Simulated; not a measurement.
# GeNH3 (singlet): correlated methods under varied settings, part 2 of 2

Gaussian basis; the settings change from run to run. The steps go on from the part before.

### 8 BCCD(T) on UHF/6-31G

File in.yaml:

```yaml
crystal:
  periodic: [false, false, false]
  atoms:
    - {symbol: Ge, position_ang: [-0.047913, 0.000000, 0.304305]}
    - {symbol: N, position_ang: [0.195038, 0.000001, -1.544631]}
    - {symbol: H, position_ang: [0.709871, -1.259522, 0.807100]}
    - {symbol: H, position_ang: [0.709872, 1.259520, 0.807101]}
    - {symbol: H, position_ang: [-0.677115, 0.000001, -2.080067]}
basis:
  gaussian: {orbitals: 6-31G}
magnetization: {spin_polarized: true, initial_magnetization: 0}
correlation: {method: bccd_t, electrons: outside_noble_gas}
```

Command:

```sh
dft run in.yaml --threads 1 --pin off --events-out ev --progress --plain --max-ram 2393MiB
```

What it wrote:

```text
Functional definition: HF
  name "HF"
  cite "Fock, Z. Phys. 61, 126 (1930) doi:10.1007/BF01340294"
  parent pbe
  exchange = exact_x
  correlation = 0
480 factors; integrals over basis functions are off by at most 4.0e-4 eV
mean field evaluation 1: about -57982.6988 eV, gradient 3.1e1 eV
mean field evaluation 2: about -57982.7003 eV, gradient 3.1e1 eV
mean field evaluation 4: about -57988.2981 eV, gradient 2.6e0 eV
mean field evaluation 8: about -57988.5128 eV, gradient 8.2e-2 eV
mean field evaluation 16: about -57988.5125 eV, gradient 5.9e-4 eV
mean field evaluation 32: about -57989.6659 eV, gradient 1.1e0 eV
mean field evaluation 64: about -57988.4956 eV, gradient 8.0e-1 eV
mean field evaluation 96: about -57989.3902 eV, gradient 3.0e0 eV
mean field evaluation 128: about -57990.1836 eV, gradient 1.2e0 eV
mean field evaluation 160: about -57990.2166 eV, gradient 1.5e-1 eV
mean field evaluation 192: about -57990.2183 eV, gradient 1.3e-2 eV
mean field evaluation 224: about -57990.2183 eV, gradient 1.7e-3 eV
mean field evaluation 256: about -57985.9235 eV, gradient 6.6e0 eV
mean field evaluation 288: about -57983.4751 eV, gradient 4.5e0 eV
mean field evaluation 320: about -57982.9714 eV, gradient 1.1e-1 eV
mean field evaluation 352: about -57981.0878 eV, gradient 1.2e1 eV
mean field evaluation 384: about -57983.8543 eV, gradient 2.3e0 eV
mean field evaluation 416: about -57985.5851 eV, gradient 4.4e-2 eV
mean field evaluation 448: about -57982.1285 eV, gradient 1.3e1 eV
mean field evaluation 480: about -57983.4191 eV, gradient 4.7e0 eV
mean field evaluation 512: about -57989.1450 eV, gradient 6.3e0 eV
mean field evaluation 544: about -57985.4311 eV, gradient 1.2e0 eV
mean field evaluation 576: about -57985.0217 eV, gradient 6.1e0 eV
mean field -57990.21830434 eV, -2131.1012155028 hartree, gradient 1.4e-6 eV, S^2 1.009091; 12 other end points of the search recorded, 0 dependent functions left out
determinant -57990.21830434 eV, -2131.1012155028 hartree, with singles and doubles -57994.49257358 eV, -2131.2582920002 hartree
determinant -57989.52687118 eV, -2131.0758058029 hartree, with singles and doubles -57994.14744331 eV, -2131.2456086968 hartree
determinant -57988.51246150 eV, -2131.0385269345 hartree, with singles and doubles -57994.28817909 eV, -2131.2507806412 hartree
determinant -57990.21830434 eV, -2131.1012155028 hartree, with singles and doubles -57994.50020714 eV, -2131.2585725282 hartree
determinant -57989.52687118 eV, -2131.0758058029 hartree, with singles and doubles -57994.27961309 eV, -2131.2504658463 hartree
determinant -57988.51246150 eV, -2131.0385269345 hartree, with singles and doubles -57994.28835795 eV, -2131.2507872142 hartree
15 core orbitals not correlated: weight in the atoms' cores, before any rotation towards them, 0.994 or more for the frozen orbitals, at most 0.004 for the correlated occupied ones
reference -57990.21830434 eV, -2131.1012155028 hartree; 6, 6 occupied and 23, 23 virtual orbitals, 480 factors
second order -3.54147174 eV of doubles, -0.00000000 eV of singles
cycle   1  -4.26917380 eV  change    1.3e-2 eV  update   7.5e-3
cycle   2  -4.26921359 eV  change   -4.0e-5 eV  update   2.0e-3
cycle   3  -4.26861691 eV  change    6.0e-4 eV  update   9.8e-4
cycle   4  -4.26830394 eV  change    3.1e-4 eV  update   4.8e-4
cycle   5  -4.26853997 eV  change   -2.4e-4 eV  update   2.4e-4
cycle   6  -4.26859487 eV  change   -5.5e-5 eV  update   1.2e-4
cycle   7  -4.26863061 eV  change   -3.6e-5 eV  update   5.3e-5
cycle   8  -4.26864351 eV  change   -1.3e-5 eV  update   2.6e-5
cycle   9  -4.26865185 eV  change   -8.3e-6 eV  update   1.3e-5
cycle  10  -4.26865818 eV  change   -6.3e-6 eV  update   8.2e-6
cycle  11  -4.26866285 eV  change   -4.7e-6 eV  update   6.4e-6
cycle  12  -4.26866688 eV  change   -4.0e-6 eV  update   5.5e-6
perturbative correction -0.10734447 eV, -0.0039448366 hartree
WARN: the results are in doubt because among natural orbitals full CI differs from the method by +0.165 eV
Total energy: -57994.59431570 eV, -2131.2620309540 hartree
In doubt: among natural orbitals full CI differs from the method by +0.165 eV
```

Wall time 7.5 s (1 thread of Arm Neoverse V2, shared host).

From the report: ⟨S²⟩ of the determinant 1.009 (pure singlet: 0.00); correlation -4.3760 eV; largest double amplitude 0.05. The determinant is far from a pure spin state, so its energy mixes those of several spin states (harmless only where they are near-degenerate, as at dissociation). The program marks this result as in doubt; its last lines say why.

### 9 CCSD/cc-pVDZ

Edit in.yaml of step 8 so:

```diff
@@ -9,4 +9,5 @@
 basis:
-  gaussian: {orbitals: 6-31G}
-magnetization: {spin_polarized: true, initial_magnetization: 0}
-correlation: {method: bccd_t, electrons: outside_noble_gas}
+  gaussian: {orbitals: cc-pVDZ}
+magnetization: {spin_polarized: false}
+hamiltonian: {xc: {name: PBE}}
+correlation: {method: ccsd, electrons: outside_noble_gas}
```

Launched as before.

What it wrote:

```text
Functional definition: PBE
  name "PBE"
  cite "Perdew, Burke & Ernzerhof, Phys. Rev. Lett. 77, 3865 (1996) doi:10.1103/PhysRevLett.77.3865"
  parent pbe
  parameter kappa = 0.804
  parameter beta = 0.06672455060314922
  exchange = pbe_x(kappa = kappa, mu = beta*pi^2/3)
  correlation = pbe_c(beta = beta)
593 factors; integrals over basis functions are off by at most 1.1e-3 eV
mean field evaluation 1: about -58027.6747 eV, gradient 7.6e1 eV
mean field evaluation 2: about -58027.6690 eV, gradient 7.6e1 eV
mean field evaluation 4: about -58037.2170 eV, gradient 3.6e1 eV
mean field evaluation 8: about -58041.2564 eV, gradient 1.9e1 eV
mean field evaluation 16: about -58042.3328 eV, gradient 3.5e-5 eV
mean field evaluation 32: about -58042.0109 eV, gradient 7.8e0 eV
mean field evaluation 64: about -58037.3359 eV, gradient 2.6e1 eV
mean field -58042.33283821 eV, -2133.0163892980 hartree, gradient 2.8e-6 eV, S^2 0.000000; 7 other end points of the search recorded, 0 dependent functions left out; unrestricted orbitals would lower it
mean field evaluation 96: about -57998.0852 eV, gradient 1.6e0 eV
unrestricted determinant -57999.68782885 eV, -2131.4492141099 hartree, S^2 1.0108
15 core orbitals not correlated: weight in the atoms' cores, before any rotation towards them, 0.999 or more for the frozen orbitals, at most 0.001 for the correlated occupied ones
reference -57996.75757265 eV, -2131.3415291805 hartree; 6, 6 occupied and 35, 35 virtual orbitals, 593 factors
second order -8.58391297 eV of doubles, -0.52856673 eV of singles
cycle   1  -8.32285792 eV  change    7.7e-1 eV  update   1.6e-1
cycle   2  -8.81702692 eV  change   -4.9e-1 eV  update   8.4e-2
cycle   3  -8.98655470 eV  change   -1.7e-1 eV  update   2.3e-2
cycle   4  -9.01203960 eV  change   -2.5e-2 eV  update   1.0e-2
cycle   5  -9.01927389 eV  change   -7.2e-3 eV  update   4.4e-3
cycle   6  -9.01890804 eV  change    3.7e-4 eV  update   1.5e-3
cycle   7  -9.01788418 eV  change    1.0e-3 eV  update   7.1e-4
cycle   8  -9.01838084 eV  change   -5.0e-4 eV  update   2.7e-4
cycle   9  -9.01841177 eV  change   -3.1e-5 eV  update   1.1e-4
cycle  10  -9.01834565 eV  change    6.6e-5 eV  update   2.8e-5
cycle  11  -9.01838121 eV  change   -3.6e-5 eV  update   1.5e-5
cycle  12  -9.01837766 eV  change    3.6e-6 eV  update   5.6e-6
WARN: the results are in doubt because among natural orbitals full CI differs from the method by -0.081 eV
Total energy: -58005.77595031 eV, -2131.6729484467 hartree
In doubt: among natural orbitals full CI differs from the method by -0.081 eV
```

It took 4.4 s on 1 thread of Arm Neoverse V2, shared host.

From the report: correlation -9.0184 eV; T1 0.022; largest double amplitude 0.20. The orbitals are Kohn-Sham ones, so correlation energy and T1 don't compare with those on Hartree-Fock orbitals. Mind the lines of doubt at the end of the log.

### 10 BCCD on UHF/cc-pVDZ

Edit in.yaml of step 9 so:

```diff
@@ -10,4 +10,6 @@
   gaussian: {orbitals: cc-pVDZ}
-magnetization: {spin_polarized: false}
-hamiltonian: {xc: {name: PBE}}
-correlation: {method: ccsd, electrons: outside_noble_gas}
+magnetization: {spin_polarized: true, initial_magnetization: 0}
+hamiltonian: {pseudopotentials: {relativity: scalar}}
+correlation: {method: bccd, electrons: outside_noble_gas}
+scf: {lower_state_search: off}
+output: {forces: true}
```

Launched as before.

What it wrote:

```text
Functional definition: HF
  name "HF"
  cite "Fock, Z. Phys. 61, 126 (1930) doi:10.1007/BF01340294"
  parent pbe
  exchange = exact_x
  correlation = 0
these checks for a lower state are left out or cut short: starts, cluster_reference, orbital_swaps, neighbouring_geometries, increment
593 factors; integrals over basis functions are off by at most 1.1e-3 eV
mean field evaluation 1: about -58458.7526 eV, gradient 3.0e1 eV
mean field evaluation 2: about -58458.7547 eV, gradient 3.0e1 eV
mean field evaluation 4: about -58464.0540 eV, gradient 2.5e0 eV
mean field evaluation 8: about -58464.2460 eV, gradient 2.3e-1 eV
mean field evaluation 16: about -58464.2471 eV, gradient 4.4e-4 eV
mean field evaluation 32: about -58466.1438 eV, gradient 5.0e-2 eV
mean field -58466.14365752 eV, -2148.5911496383 hartree, gradient 2.6e-6 eV, S^2 1.010771; 2 other end points of the search recorded, 0 dependent functions left out
15 core orbitals not correlated: weight in the atoms' cores, before any rotation towards them, 0.997 or more for the frozen orbitals, at most 0.002 for the correlated occupied ones
reference -58466.14365752 eV, -2148.5911496383 hartree; 6, 6 occupied and 35, 35 virtual orbitals, 593 factors
second order -5.91081708 eV of doubles, -0.00000000 eV of singles
cycle   1  -6.56322743 eV  change   -6.5e-1 eV  update   7.0e-2
cycle   2  -6.81264001 eV  change   -2.5e-1 eV  update   2.6e-2
cycle   3  -6.85821451 eV  change   -4.6e-2 eV  update   1.6e-2
cycle   4  -6.85405214 eV  change    4.2e-3 eV  update   8.5e-3
cycle   5  -6.85398255 eV  change    7.0e-5 eV  update   4.7e-3
cycle   6  -6.85449827 eV  change   -5.2e-4 eV  update   2.6e-3
cycle   7  -6.85498045 eV  change   -4.8e-4 eV  update   1.5e-3
cycle   8  -6.85560233 eV  change   -6.2e-4 eV  update   1.1e-3
cycle   9  -6.85585584 eV  change   -2.5e-4 eV  update   8.1e-4
cycle  10  -6.85598669 eV  change   -1.3e-4 eV  update   4.7e-4
cycle  11  -6.85623461 eV  change   -2.5e-4 eV  update   2.4e-4
cycle  12  -6.85620880 eV  change    2.6e-5 eV  update   9.8e-5
cycle  13  -6.85621935 eV  change   -1.1e-5 eV  update   4.5e-5
cycle  14  -6.85618336 eV  change    3.6e-5 eV  update   2.1e-5
cycle  15  -6.85618013 eV  change    3.2e-6 eV  update   8.8e-6
cycle  16  -6.85618019 eV  change   -6.0e-8 eV  update   4.3e-6
cycle  17  -6.85618208 eV  change   -1.9e-6 eV  update   2.1e-6
cycle  18  -6.85618158 eV  change    5.0e-7 eV  update   9.6e-7
cycle  19  -6.85618081 eV  change    7.7e-7 eV  update   5.5e-7
cycle  20  -6.85618050 eV  change    3.1e-7 eV  update   2.9e-7
the calculation of the forces begins
Total energy: -58472.99983802 eV, -2148.8431096245 hartree
Relativity: scalar
Atom 0 at    -0.047913     0.000000     0.304305 Å, force     0.120804    -0.000000     0.509900 eV/Å
Atom 1 at     0.195038     0.000001    -1.544631 Å, force     0.549708    -0.000000    -0.373228 eV/Å
Atom 2 at     0.709871    -1.259522     0.807100 Å, force    -0.095623     0.040769     0.012581 eV/Å
Atom 3 at     0.709872     1.259520     0.807101 Å, force    -0.095623    -0.040769     0.012581 eV/Å
Atom 4 at    -0.677115     0.000001    -2.080067 Å, force    -0.479266     0.000000    -0.161835 eV/Å
Dipole moment:    -0.321741     0.000000     0.042936 e Å
Checks for a lower state left out: starts, cluster_reference, orbital_swaps, neighbouring_geometries, increment
```

Run time: 6.5 s. Hardware: 1 thread of Arm Neoverse V2, shared host.

From the report: ⟨S²⟩ of the determinant 1.011 (pure singlet: 0.00); correlation -6.8562 eV; largest double amplitude 0.03. The determinant is far from a pure spin state, so its energy mixes those of several spin states (harmless only where they are near-degenerate, as at dissociation).

### 11 All runs side by side

 † marks a result that the program doubts.

| level | correlated | functions | energy (eV) | time |
| --- | --- | --- | --- | --- |
| BCCD(T) on RHF/cc-pVDZ | outside noble gas | 56 | -58006.5322 | 1.6 s |
| BCCD/cc-pVDZ (beside a point charge, on B3LYP orbitals) | valence | 56 | -58006.6833 | 7.5 s |
| MP2 on UHF/def2-SVP | valence | 61 | -58001.6106 | 2.8 s |
| BCCD on UHF/def2-mTZVP † | outside noble gas | 64 | -58007.3864 | 24 s |
| CASSCF(8,5)/cc-pVDZ † |  | 56 | -57999.4746 | 23 s |
| BCCD on RHF/STO-3G † | outside noble gas | 26 | -57339.9008 | 1 s |
| BCCD(T) on UHF/6-31G † | outside noble gas | 44 | -57994.5943 | 7.5 s |
| CCSD/cc-pVDZ (on PBE orbitals) † | outside noble gas | 56 | -58005.7760 | 4.4 s |
| BCCD on UHF/cc-pVDZ (relativity set) | outside noble gas | 56 | -58472.9998 | 6.5 s |

### 12 Results

What follows sums up all 2 parts.

```
quantity                           value
    runs                               9
quickest       BCCD on RHF/STO-3G †, 1 s
 slowest  BCCD on UHF/def2-mTZVP †, 24 s
```

**Reading.** Total energies in different bases, with other cores or another treatment of relativity can't be set against each other. BCCD on UHF/def2-mTZVP † took 23 times as long as BCCD on RHF/STO-3G †; the jobs differ in more than the method.
